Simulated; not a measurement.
# In3Se: how settings move the results

Aim, for In3Se: make a base run at the listed cell, then sweep the mixing step, then sweep the length of the Broyden history.

Method: DFT PBE, scalar-relativistic, plane waves, PAW.

2 further runs of the same task are left out: 2 that didn't finish.

## 1. The structure to begin with

Symmetry: Pm-3m, No. 221, cubic system. The conventional cell has a = 4.804 Å, b = 4.804 Å, c = 4.804 Å, α = 90.00°, β = 90.00°, γ = 90.00°. Around In (site symmetry 4/mmm) lie 8 In at 3.40 Å and 4 Se at 3.40 Å. Se (site symmetry m-3m) is surrounded by 12 In at 3.40 Å.

Coordinates:

```cif
data_structure
_symmetry_space_group_name_H-M 'P 1'
_symmetry_Int_Tables_number 1
_cell_length_a 4.8038
_cell_length_b 4.8038
_cell_length_c 4.8038
_cell_angle_alpha 90.000
_cell_angle_beta 90.000
_cell_angle_gamma 90.000
_cell_volume 110.85
loop_
_atom_site_label
_atom_site_type_symbol
_atom_site_fract_x
_atom_site_fract_y
_atom_site_fract_z
_atom_site_occupancy
In1 In 0.00000 0.50000 0.50000 1
In2 In 0.50000 0.00000 0.50000 1
In3 In 0.50000 0.50000 0.00000 1
Se1 Se 0.00000 0.00000 0.00000 1
```

The structure comes from the Materials Project (structure only); it is used as listed.

## 2. Quick check of gap, pressure and forces

input.yaml

```yaml
crystal:
  lattice:
    - [4.803758, 0.0, 0.0]
    - [0.0, 4.803758, 0.0]
    - [0.0, 0.0, 4.803758]
  atoms:
    - { symbol: In, position: [0.0, 0.5, 0.5] }
    - { symbol: In, position: [0.5, 0.0, 0.5] }
    - { symbol: In, position: [0.5, 0.5, 0.0] }
    - { symbol: Se, position: [0.0, 0.0, 0.0] }
basis:
  ecutwfc: 420
kpoints:
  mp_grid: { grid: [4, 4, 4] }
hamiltonian:
  xc: pbe
scf:
  occupations: { method: gaussian, width: 0.1 }
output:
  forces: true
  stress: true
  eigenvalues: true
```

Started as:

```console
dft run input.yaml --threads 1 --pin off --max-ram 2560MiB --backend cpu --events-out ev --progress --plain --runs-dir out
```

What it wrote (excerpt; [...] marks lines left out):

```text
[...]
SCF converged after 7 iterations
Free energy (F): -22263.076740 eV
[...]
E sigma→0 (E₀):  -22263.071740 eV
Entropy (-TS):   -0.010000 eV (-2.500 meV/atom)
Fermi energy:    9.004566 eV
[...]
--- Forces (eV/Å), atoms counted from 1 ---
  atom   1  In     0.00000000     0.00000000     0.00000000
  atom   2  In     0.00000000    -0.00000000     0.00000000
  atom   3  In     0.00000000     0.00000000    -0.00000000
  atom   4  Se    -0.00000000     0.00000000     0.00000000
[...]
--- Stress (GPa, compression-positive) ---
       -0.144738      -0.000000       0.000000
       -0.000000      -0.144738       0.000000
        0.000000       0.000000      -0.144738
  P = ⅓ Tr σ = -0.1447 GPa (-1.447 kbar)
--- Band table (eV; the first three rows and the last of 10) ---
[...]
```

Run time: 8.4 s. Hardware: 1 thread of Intel Xeon at 2.50GHz (Skylake/Cascade Lake), shared host; peak memory 0.38 GiB.

The probe gives pressure -0.1 GPa, largest force 0.00 eV/Å, gap on this mesh none (metal). By this gap the next run takes a mesh of 10×10×10.

## 3. The base run, for reference

Edit input.yaml of step 2 so:

```diff
@@ -13,3 +13,3 @@
 kpoints:
-  mp_grid: { grid: [4, 4, 4] }
+  mp_grid: { grid: [10, 10, 10] }
 hamiltonian:
@@ -22 +22,6 @@
   eigenvalues: true
+  populations: true
+  write_density: true
+  write_potential: true
+  elf: true
+  volumetric_format: npy
```

Started as:

```console
dft run input.yaml --threads 1 --pin off --max-ram 2560MiB --backend cpu --events-out ev --progress --plain --runs-dir out
```

What it wrote:

```text
Warning: RAYON_NUM_THREADS=1 ignored (pool sized by the plan → 1); use --threads N
Engine: dft, x86_64-unknown-linux-gnu
Pseudopotentials: kind: paw
Pseudopotential: In, paw, valence charge 13, recommended cutoff 420 eV (normal), In.paw
Pseudopotential: Se, paw, valence charge 16, recommended cutoff 420 eV (normal), Se.paw
Functional definition: PBE
  parameter kappa = 0.804
  parameter beta = 0.06672455060314922
  exchange = pbe_x(kappa = kappa, mu = beta*pi^2/3)
  correlation = pbe_c(beta = beta)
Crystal: 4 atoms, lattice volume = 110.852 Å³
Basis set: ecut = 420 eV, 2109 PW (Γ), exchange–correlation on 72×72×72 points (8 copies of the dense FFT grid, shifted against one another)
Bands: 33, of which v1, the nominal top of the filled ones, is band 28 counted from 1 (27 counted from 0)
Symmetry: 48 space group operations
Space group: Pm-3m (ITA 221), of the structure as read, at distance tolerance 4.8e-5 Å
k-points: 56 of 1000
Non-local potential: In, projectors of the file, l = 0: 2, l = 1: 2, l = 2: 2, l = 3: 2
Non-local potential: Se, projectors of the file, l = 0: 2, l = 1: 2, l = 2: 3, l = 3: 1
PAW form: soft (Blöchl's): semilocal exchange-correlation on the pseudo side does not see the compensation charge
PAW one-centre angular grid: In, 590 points (default); XC on 64 Gauss nodes
PAW one-centre angular grid: Se, 590 points (default); XC on 64 Gauss nodes
Initial density: superposition of atomic densities (neutral atoms: chi_scale 0, normalization atom), corrected by the library's trained network
Initial wavefunctions: pseudopotential atomic-orbital guess
Functional: x = pbe(κ = 0.804, μ = 0.2195149727645171), c = pbe(β = 0.06672455060314922)
SCF iter   1: F=—  HF=-22263.119661 eV  |F-HF|=—  |Δ(HF+E_count)|=         —  Δρ=1.61e-3  dr2=8.67e-3  ethr=1.77e-3  ⟨swp⟩=6.9  Hψ=7476  notcnv=0
preconditioner: auto → Kerker (q_TF=auto, 2.428 Å⁻¹)  [metal: Δε(μ)=0.001 eV  Ē_g=13.778 eV  σ=0.100 eV  W_gap=0.01  n_scr=26 (ndim 8)  ℏωp=23.7 eV  f_vac=0.000  D(μ)=1.96/eV (n_scr^D=6)]
SCF iter   2: F=—  HF=-22263.115564 eV  |F-HF|=—  |Δ(HF+E_count)|=   4.10e-3  Δρ=8.91e-4  dr2=3.33e-3  ethr=1.58e-5  ⟨swp⟩=2.5  Hψ=3529  notcnv=0
SCF iter   3: F=—  HF=-22263.114953 eV  |F-HF|=—  |Δ(HF+E_count)|=   6.11e-4  Δρ=4.99e-4  dr2=6.71e-4  ethr=6.05e-6  ⟨swp⟩=2.3  Hψ=2510  notcnv=0
SCF iter   4: F=—  HF=-22263.114787 eV  |F-HF|=—  |Δ(HF+E_count)|=   1.66e-4  Δρ=2.25e-4  dr2=1.16e-4  ethr=1.22e-6  ⟨swp⟩=2.0  Hψ=2097  notcnv=0  defer=2
SCF iter   5: F=—  HF=-22263.114758 eV  |F-HF|=—  |Δ(HF+E_count)|=   2.90e-5  Δρ=5.66e-5  dr2=4.73e-6  ethr=2.12e-7  ⟨swp⟩=2.2  Hψ=3337  notcnv=0  defer=2
SCF iter   6: F=—  HF=-22263.114770 eV  |F-HF|=—  |Δ(HF+E_count)|=   1.11e-5  Δρ=3.83e-5  dr2=1.01e-6  ethr=8.60e-9  ⟨swp⟩=2.0  Hψ=3326  notcnv=0  defer=2
SCF iter   7: F=-22263.114769 eV  HF=-22263.114769 eV  |F-HF|=2.13e-8  |Δ(HF+E_count)|=   8.69e-8  Δρ=7.00e-6  dr2=7.70e-8  ethr=1.82e-10  ⟨swp⟩=9.6  Hψ=13181  notcnv=0
SCF 1 converged in 7 iterations: F = -22263.114769 eV  dr2 = 7.70e-8
SCF converged after 7 iterations
Free energy (F): -22263.114769 eV
Harris-Foulkes:  -22263.114769 eV  (|F-HF|=2.13e-8)
Internal energy: -22263.105235 eV  (E = F + TS)
E sigma→0 (E₀):  -22263.110002 eV
Entropy (-TS):   -0.009534 eV (-2.384 meV/atom)
Fermi energy:    8.910198 eV
--- Per-component energies (eV) ---
  E_band       = -490.808201
  E_kinetic    = 836.724342
  E_local      = -5773.173190  (includes V_loc(G=0)·N_el)
  E_nonlocal   = 502.661099
  E_hartree    = 2505.983507
  E_xc         = -751.600332
  E_vxc        = -396.766284  (∫ρ·V_xc dr)
  E_paw        = -14364.132725  (= ΣΔE_a)
  E_vpaw       = -672.204195  (= ΣTr[D̂ρ^β])
  E_aug_tail   = -0.000508  (compensation charges beyond the density's cutoff)
  E_ewald      = -5219.567428
  E_smearing   = -0.009534  (= −TS)
  E_closure    = 0.000000  (closes the sum)
  Σ components = -22263.114769   (vs F -22263.114769, Δ=0.00e0)
--- Forces (eV/Å), atoms counted from 1 ---
  atom   1  In     0.00000000    -0.00000000     0.00000000
  atom   2  In    -0.00000000    -0.00000000     0.00000000
  atom   3  In     0.00000000    -0.00000000     0.00000000
  atom   4  Se    -0.00000000     0.00000000     0.00000000
  max |Σ_I F_I| component: 6.75e-29 eV/Å
--- Stress (GPa, compression-positive) ---
       -0.321733       0.000000      -0.000000
       -0.000000      -0.321733       0.000000
        0.000000       0.000000      -0.321733
  P = ⅓ Tr σ = -0.3217 GPa (-3.217 kbar)
--- Band table (eV; the first three rows and the last of 56) ---
  k-point 0: bands = ["-38.6256", "-38.6256", "-38.6256", "-38.6255", "-38.6255", "-5.8600", "-5.8564", "-5.8564", "-5.8564", "-5.7364", "-5.7364", "-5.6064", "-5.6064", "-5.6064", "-5.5345", "-5.5345", "-5.4869", "-5.4376", "-5.4376", "-5.4376", "-3.8128", "1.7937", "5.6907", "5.6907", "5.6907", "6.7126", "6.7126", "10.0655", "10.0655", "10.0655", "13.1318", "13.1318", "13.1318"]
  k-point 1: bands = ["-38.6256", "-38.6256", "-38.6256", "-38.6255", "-38.6255", "-5.8549", "-5.8517", "-5.8476", "-5.8476", "-5.7353", "-5.7306", "-5.6079", "-5.6071", "-5.6071", "-5.5401", "-5.5344", "-5.4917", "-5.4485", "-5.4485", "-5.4376", "-3.7970", "1.7693", "5.2535", "5.7476", "5.7476", "6.7525", "7.2223", "9.9878", "10.0007", "10.0007", "12.6678", "12.9033", "12.9033"]
  k-point 2: bands = ["-38.6256", "-38.6256", "-38.6256", "-38.6255", "-38.6255", "-5.8507", "-5.8280", "-5.8216", "-5.8216", "-5.7324", "-5.7142", "-5.6121", "-5.6093", "-5.6093", "-5.5566", "-5.5340", "-5.5055", "-5.4794", "-5.4794", "-5.4376", "-3.7542", "1.6962", "4.6813", "5.9101", "5.9101", "6.8658", "7.8628", "9.7772", "9.7772", "10.0305", "11.8408", "12.5870", "12.5870"]
  k-point 55: bands = ["-38.6256", "-38.6256", "-38.6256", "-38.6255", "-38.6255", "-5.8532", "-5.7675", "-5.7675", "-5.7675", "-5.7413", "-5.7413", "-5.7413", "-5.5723", "-5.5723", "-5.5723", "-5.5713", "-5.5713", "-5.4737", "-5.4737", "-5.4737", "-3.2398", "4.5995", "4.5995", "4.5995", "4.7972", "4.7972", "4.7972", "5.7472", "11.9394", "11.9394", "11.9394", "16.8671", "16.9004"]
--- Löwdin populations: 4 sites ---
  site symbol       q [e]
     0     In     12.8931
     1     In     12.8931
     2     In     12.8931
     3     Se     16.2262
  spilling = 0.001720 (of n_electrons = 55.000000)
```

Wall time 38 s (1 thread of Intel Xeon at 2.50GHz (Skylake/Cascade Lake), shared host); peak memory 0.46 GiB.

Per atom:

```
atom  Löwdin electrons
 In1             12.89
 In2             12.89
 In3             12.89
 Se4             16.23
```

Density in a lattice plane of the grid's cell (edges 4.80 and 4.80 Å, at 0.000 of the third edge), which holds In and Se.

Ten even steps from '0' (0.04 e/Å³) to '9' (45.34 e/Å³):
```
641000000000000000000014
110000000000000000000001
000000000000000000000000
000000000000000000000000
000000000000000000000000
000000000000000000000000
000000000000000000000000
000000000000100000000000
000000000011211000000000
000000000012221000000000
000000000011211000000000
000000000000100000000000
000000000000000000000000
000000000000000000000000
000000000000000000000000
000000000000000000000000
000000000000000000000000
110000000000000000000001
641000000000000000000014
962000000000000000000026
```
Columns run along the first of these edges and rows up along the second, over one cell in 24 and 20 even steps from the bottom left corner. Atoms in the plane (fractional): In at (0.50, 0.50), Se at (0.00, 0.00).

ELF in the same plane.

Ten even steps from '0' (0.00) to '9' (0.79):
```
346999863210001236899964
779999753111011135799997
999998642111111124689999
999986422222222222468999
888753222223332222235788
665432222333333322223456
332212223333333332221223
111112233321012333221111
000112333200000233321100
000122333200000233322100
000112333200000233321100
111112233321012333221111
332212223333333332221223
665432222333333322223456
888753222223332222235788
999986422222222222468999
999998642111111124689999
779999753111011135799997
346999863210001236899964
125899874210001247899852
```
Columns run along the first of these edges and rows up along the second, over one cell in 24 and 20 even steps from the bottom left corner. Atoms in the plane (fractional): In at (0.50, 0.50), Se at (0.00, 0.00).

Both are smooth fields of the valence electrons: close to the nuclei they are not physical.

Outside the cores ELF peaks at 0.80 in the shell around Se, 0.8 Å from Se.

Read-out: -5565.7775 eV/atom at zero smearing, pressure -0.32 GPa and no gap on the mesh.

## 4. Mixing step: 0.02

Edit input.yaml of step 3 so:

```diff
@@ -18,2 +18,6 @@
   occupations: { method: gaussian, width: 0.1 }
+  mixing: { beta: 0.02 }
+  max_iter: 120
+  lower_state_search: "off"
+  initial_density: { chi_scale: 0, normalization: atom }
 output:
@@ -22,6 +26 @@
   eigenvalues: true
-  populations: true
-  write_density: true
-  write_potential: true
-  elf: true
-  volumetric_format: npy
```

Started as:

```console
dft run input.yaml --threads 1 --pin off --max-ram 2560MiB --backend cpu --events-out ev --progress --plain --runs-dir out
```

What it wrote (excerpt; [...] marks lines left out):

```text
Warning: RAYON_NUM_THREADS=1 ignored (pool sized by the plan → 1); use --threads N
[...]
[... 4 set-up lines as earlier in the session ...]
[...]
Crystal: 4 atoms, lattice volume = 110.852 Å³
Basis set: ecut = 420 eV, 2109 PW (Γ), exchange–correlation on 72×72×72 points (8 copies of the dense FFT grid, shifted against one another)
Bands: 33, of which v1, the nominal top of the filled ones, is band 28 counted from 1 (27 counted from 0)
[... 2 set-up lines as earlier in the session ...]
k-points: 56 of 1000
[...]
SCF iter   1: F=—  HF=-22263.471723 eV  |F-HF|=—  |Δ(HF+E_count)|=         —  Δρ=1.97e-2  dr2=1.30e0  ethr=3.10e-3  ⟨swp⟩=7.2  Hψ=7352  notcnv=0
[...]
SCF iter   9: F=-22263.114769 eV  HF=-22263.114769 eV  |F-HF|=2.69e-8  |Δ(HF+E_count)|=   1.30e-7  Δρ=7.48e-6  dr2=7.34e-8  ethr=1.82e-10  ⟨swp⟩=7.9  Hψ=8799  notcnv=0
[...]
SCF converged after 9 iterations
Free energy (F): -22263.114769 eV
[...]
E sigma→0 (E₀):  -22263.110002 eV
Entropy (-TS):   -0.009534 eV (-2.384 meV/atom)
Fermi energy:    8.910301 eV
[...]
--- Forces (eV/Å), atoms counted from 1 ---
  atom   1  In     0.00000000     0.00000000     0.00000000
  atom   2  In    -0.00000000    -0.00000000     0.00000000
  atom   3  In    -0.00000000    -0.00000000     0.00000000
  atom   4  Se     0.00000000     0.00000000    -0.00000000
[...]
--- Stress (GPa, compression-positive) ---
       -0.321844       0.000000       0.000000
        0.000000      -0.321844       0.000000
        0.000000       0.000000      -0.321844
  P = ⅓ Tr σ = -0.3218 GPa (-3.218 kbar)
--- Band table (eV; the first three rows and the last of 56) ---
[...]
```

Run time: 21 s. Hardware: 1 thread of Intel Xeon at 2.50GHz (Skylake/Cascade Lake), shared host; peak memory 0.46 GiB.

Read-out: -5565.7775 eV/atom at zero smearing, pressure -0.32 GPa and no gap on the mesh.

## 5. Mixing step set to 0.05

Edit input.yaml of step 4 so:

```diff
@@ -18,3 +18,3 @@
   occupations: { method: gaussian, width: 0.1 }
-  mixing: { beta: 0.02 }
+  mixing: { beta: 0.05 }
   max_iter: 120
```

Started as:

```console
dft run input.yaml --threads 1 --pin off --max-ram 2560MiB --backend cpu --events-out ev --progress --plain --runs-dir out
```

What it wrote (excerpt; [...] marks lines left out):

```text
Warning: RAYON_NUM_THREADS=1 ignored (pool sized by the plan → 1); use --threads N
[...]
[... 4 set-up lines as earlier in the session ...]
[...]
Crystal: 4 atoms, lattice volume = 110.852 Å³
Basis set: ecut = 420 eV, 2109 PW (Γ), exchange–correlation on 72×72×72 points (8 copies of the dense FFT grid, shifted against one another)
Bands: 33, of which v1, the nominal top of the filled ones, is band 28 counted from 1 (27 counted from 0)
[... 2 set-up lines as earlier in the session ...]
k-points: 56 of 1000
[...]
SCF iter   1: F=—  HF=-22263.471723 eV  |F-HF|=—  |Δ(HF+E_count)|=         —  Δρ=1.97e-2  dr2=1.30e0  ethr=3.10e-3  ⟨swp⟩=7.2  Hψ=7352  notcnv=0
[...]
SCF iter   9: F=-22263.114769 eV  HF=-22263.114769 eV  |F-HF|=1.22e-8  |Δ(HF+E_count)|=   1.95e-7  Δρ=5.46e-6  dr2=6.88e-8  ethr=1.82e-10  ⟨swp⟩=7.8  Hψ=8793  notcnv=0
[...]
SCF converged after 9 iterations
Free energy (F): -22263.114769 eV
[...]
E sigma→0 (E₀):  -22263.110003 eV
Entropy (-TS):   -0.009534 eV (-2.383 meV/atom)
Fermi energy:    8.910292 eV
[...]
--- Forces (eV/Å), atoms counted from 1 ---
  atom   1  In     0.00000000     0.00000000     0.00000000
  atom   2  In     0.00000000    -0.00000000     0.00000000
  atom   3  In     0.00000000    -0.00000000    -0.00000000
  atom   4  Se     0.00000000    -0.00000000    -0.00000000
[...]
--- Stress (GPa, compression-positive) ---
       -0.321642       0.000000       0.000000
        0.000000      -0.321642       0.000000
        0.000000       0.000000      -0.321642
  P = ⅓ Tr σ = -0.3216 GPa (-3.216 kbar)
--- Band table (eV; the first three rows and the last of 56) ---
[...]
```

It took 17 s on 1 thread of Intel Xeon at 2.50GHz (Skylake/Cascade Lake), shared host; peak memory 0.46 GiB.

Result: -5565.7775 eV/atom at zero smearing, pressure -0.32 GPa and no gap on the mesh.

## 6. Mixing step set to 0.1

Edit input.yaml of step 5 so:

```diff
@@ -18,3 +18,3 @@
   occupations: { method: gaussian, width: 0.1 }
-  mixing: { beta: 0.05 }
+  mixing: { beta: 0.1 }
   max_iter: 120
```

Started as:

```console
dft run input.yaml --threads 1 --pin off --max-ram 2560MiB --backend cpu --events-out ev --progress --plain --runs-dir out
```

What it wrote (excerpt; [...] marks lines left out):

```text
Warning: RAYON_NUM_THREADS=1 ignored (pool sized by the plan → 1); use --threads N
[...]
[... 4 set-up lines as earlier in the session ...]
[...]
Crystal: 4 atoms, lattice volume = 110.852 Å³
Basis set: ecut = 420 eV, 2109 PW (Γ), exchange–correlation on 72×72×72 points (8 copies of the dense FFT grid, shifted against one another)
Bands: 33, of which v1, the nominal top of the filled ones, is band 28 counted from 1 (27 counted from 0)
[... 2 set-up lines as earlier in the session ...]
k-points: 56 of 1000
[...]
SCF iter   1: F=—  HF=-22263.471723 eV  |F-HF|=—  |Δ(HF+E_count)|=         —  Δρ=1.97e-2  dr2=1.30e0  ethr=3.10e-3  ⟨swp⟩=7.2  Hψ=7352  notcnv=0
[...]
SCF iter   9: F=-22263.114769 eV  HF=-22263.114769 eV  |F-HF|=1.11e-8  |Δ(HF+E_count)|=   2.46e-7  Δρ=4.59e-6  dr2=3.60e-8  ethr=1.82e-10  ⟨swp⟩=9.0  Hψ=8479  notcnv=0
[...]
SCF converged after 9 iterations
Free energy (F): -22263.114769 eV
[...]
E sigma→0 (E₀):  -22263.110002 eV
Entropy (-TS):   -0.009534 eV (-2.384 meV/atom)
Fermi energy:    8.910290 eV
[...]
--- Forces (eV/Å), atoms counted from 1 ---
  atom   1  In     0.00000000     0.00000000     0.00000000
  atom   2  In     0.00000000    -0.00000000    -0.00000000
  atom   3  In     0.00000000     0.00000000     0.00000000
  atom   4  Se     0.00000000     0.00000000     0.00000000
[...]
--- Stress (GPa, compression-positive) ---
       -0.321804       0.000000      -0.000000
       -0.000000      -0.321804       0.000000
        0.000000       0.000000      -0.321804
  P = ⅓ Tr σ = -0.3218 GPa (-3.218 kbar)
--- Band table (eV; the first three rows and the last of 56) ---
[...]
```

It took 18 s on 1 thread of Intel Xeon at 2.50GHz (Skylake/Cascade Lake), shared host; peak memory 0.46 GiB.

Result: -5565.7775 eV/atom at zero smearing, pressure -0.32 GPa and no gap on the mesh.

## 7. Mixing step set to 0.4

Edit input.yaml of step 6 so:

```diff
@@ -18,3 +18,3 @@
   occupations: { method: gaussian, width: 0.1 }
-  mixing: { beta: 0.1 }
+  mixing: { beta: 0.4 }
   max_iter: 120
```

Started as:

```console
dft run input.yaml --threads 1 --pin off --max-ram 2560MiB --backend cpu --events-out ev --progress --plain --runs-dir out
```

What it wrote (excerpt; [...] marks lines left out):

```text
Warning: RAYON_NUM_THREADS=1 ignored (pool sized by the plan → 1); use --threads N
[...]
[... 4 set-up lines as earlier in the session ...]
[...]
Crystal: 4 atoms, lattice volume = 110.852 Å³
Basis set: ecut = 420 eV, 2109 PW (Γ), exchange–correlation on 72×72×72 points (8 copies of the dense FFT grid, shifted against one another)
Bands: 33, of which v1, the nominal top of the filled ones, is band 28 counted from 1 (27 counted from 0)
[... 2 set-up lines as earlier in the session ...]
k-points: 56 of 1000
[...]
SCF iter   1: F=—  HF=-22263.471723 eV  |F-HF|=—  |Δ(HF+E_count)|=         —  Δρ=1.97e-2  dr2=1.30e0  ethr=3.10e-3  ⟨swp⟩=7.2  Hψ=7352  notcnv=0
[...]
SCF iter   8: F=-22263.114769 eV  HF=-22263.114769 eV  |F-HF|=2.85e-8  |Δ(HF+E_count)|=   1.81e-7  Δρ=7.54e-6  dr2=7.80e-8  ethr=1.82e-10  ⟨swp⟩=10.0  Hψ=8855  notcnv=0
[...]
SCF converged after 8 iterations
Free energy (F): -22263.114769 eV
[...]
E sigma→0 (E₀):  -22263.110002 eV
Entropy (-TS):   -0.009534 eV (-2.384 meV/atom)
Fermi energy:    8.910294 eV
[...]
--- Forces (eV/Å), atoms counted from 1 ---
  atom   1  In     0.00000000    -0.00000000    -0.00000000
  atom   2  In     0.00000000    -0.00000000    -0.00000000
  atom   3  In     0.00000000     0.00000000    -0.00000000
  atom   4  Se     0.00000000     0.00000000     0.00000000
[...]
--- Stress (GPa, compression-positive) ---
       -0.321874      -0.000000      -0.000000
       -0.000000      -0.321874       0.000000
       -0.000000       0.000000      -0.321874
  P = ⅓ Tr σ = -0.3219 GPa (-3.219 kbar)
--- Band table (eV; the first three rows and the last of 56) ---
[...]
```

Run time: 24 s. Hardware: 1 thread of Intel Xeon at 2.50GHz (Skylake/Cascade Lake), shared host; peak memory 0.46 GiB.

Result: -5565.7775 eV/atom at zero smearing, pressure -0.32 GPa and no gap on the mesh.

(Continued in part 2 of 2.)
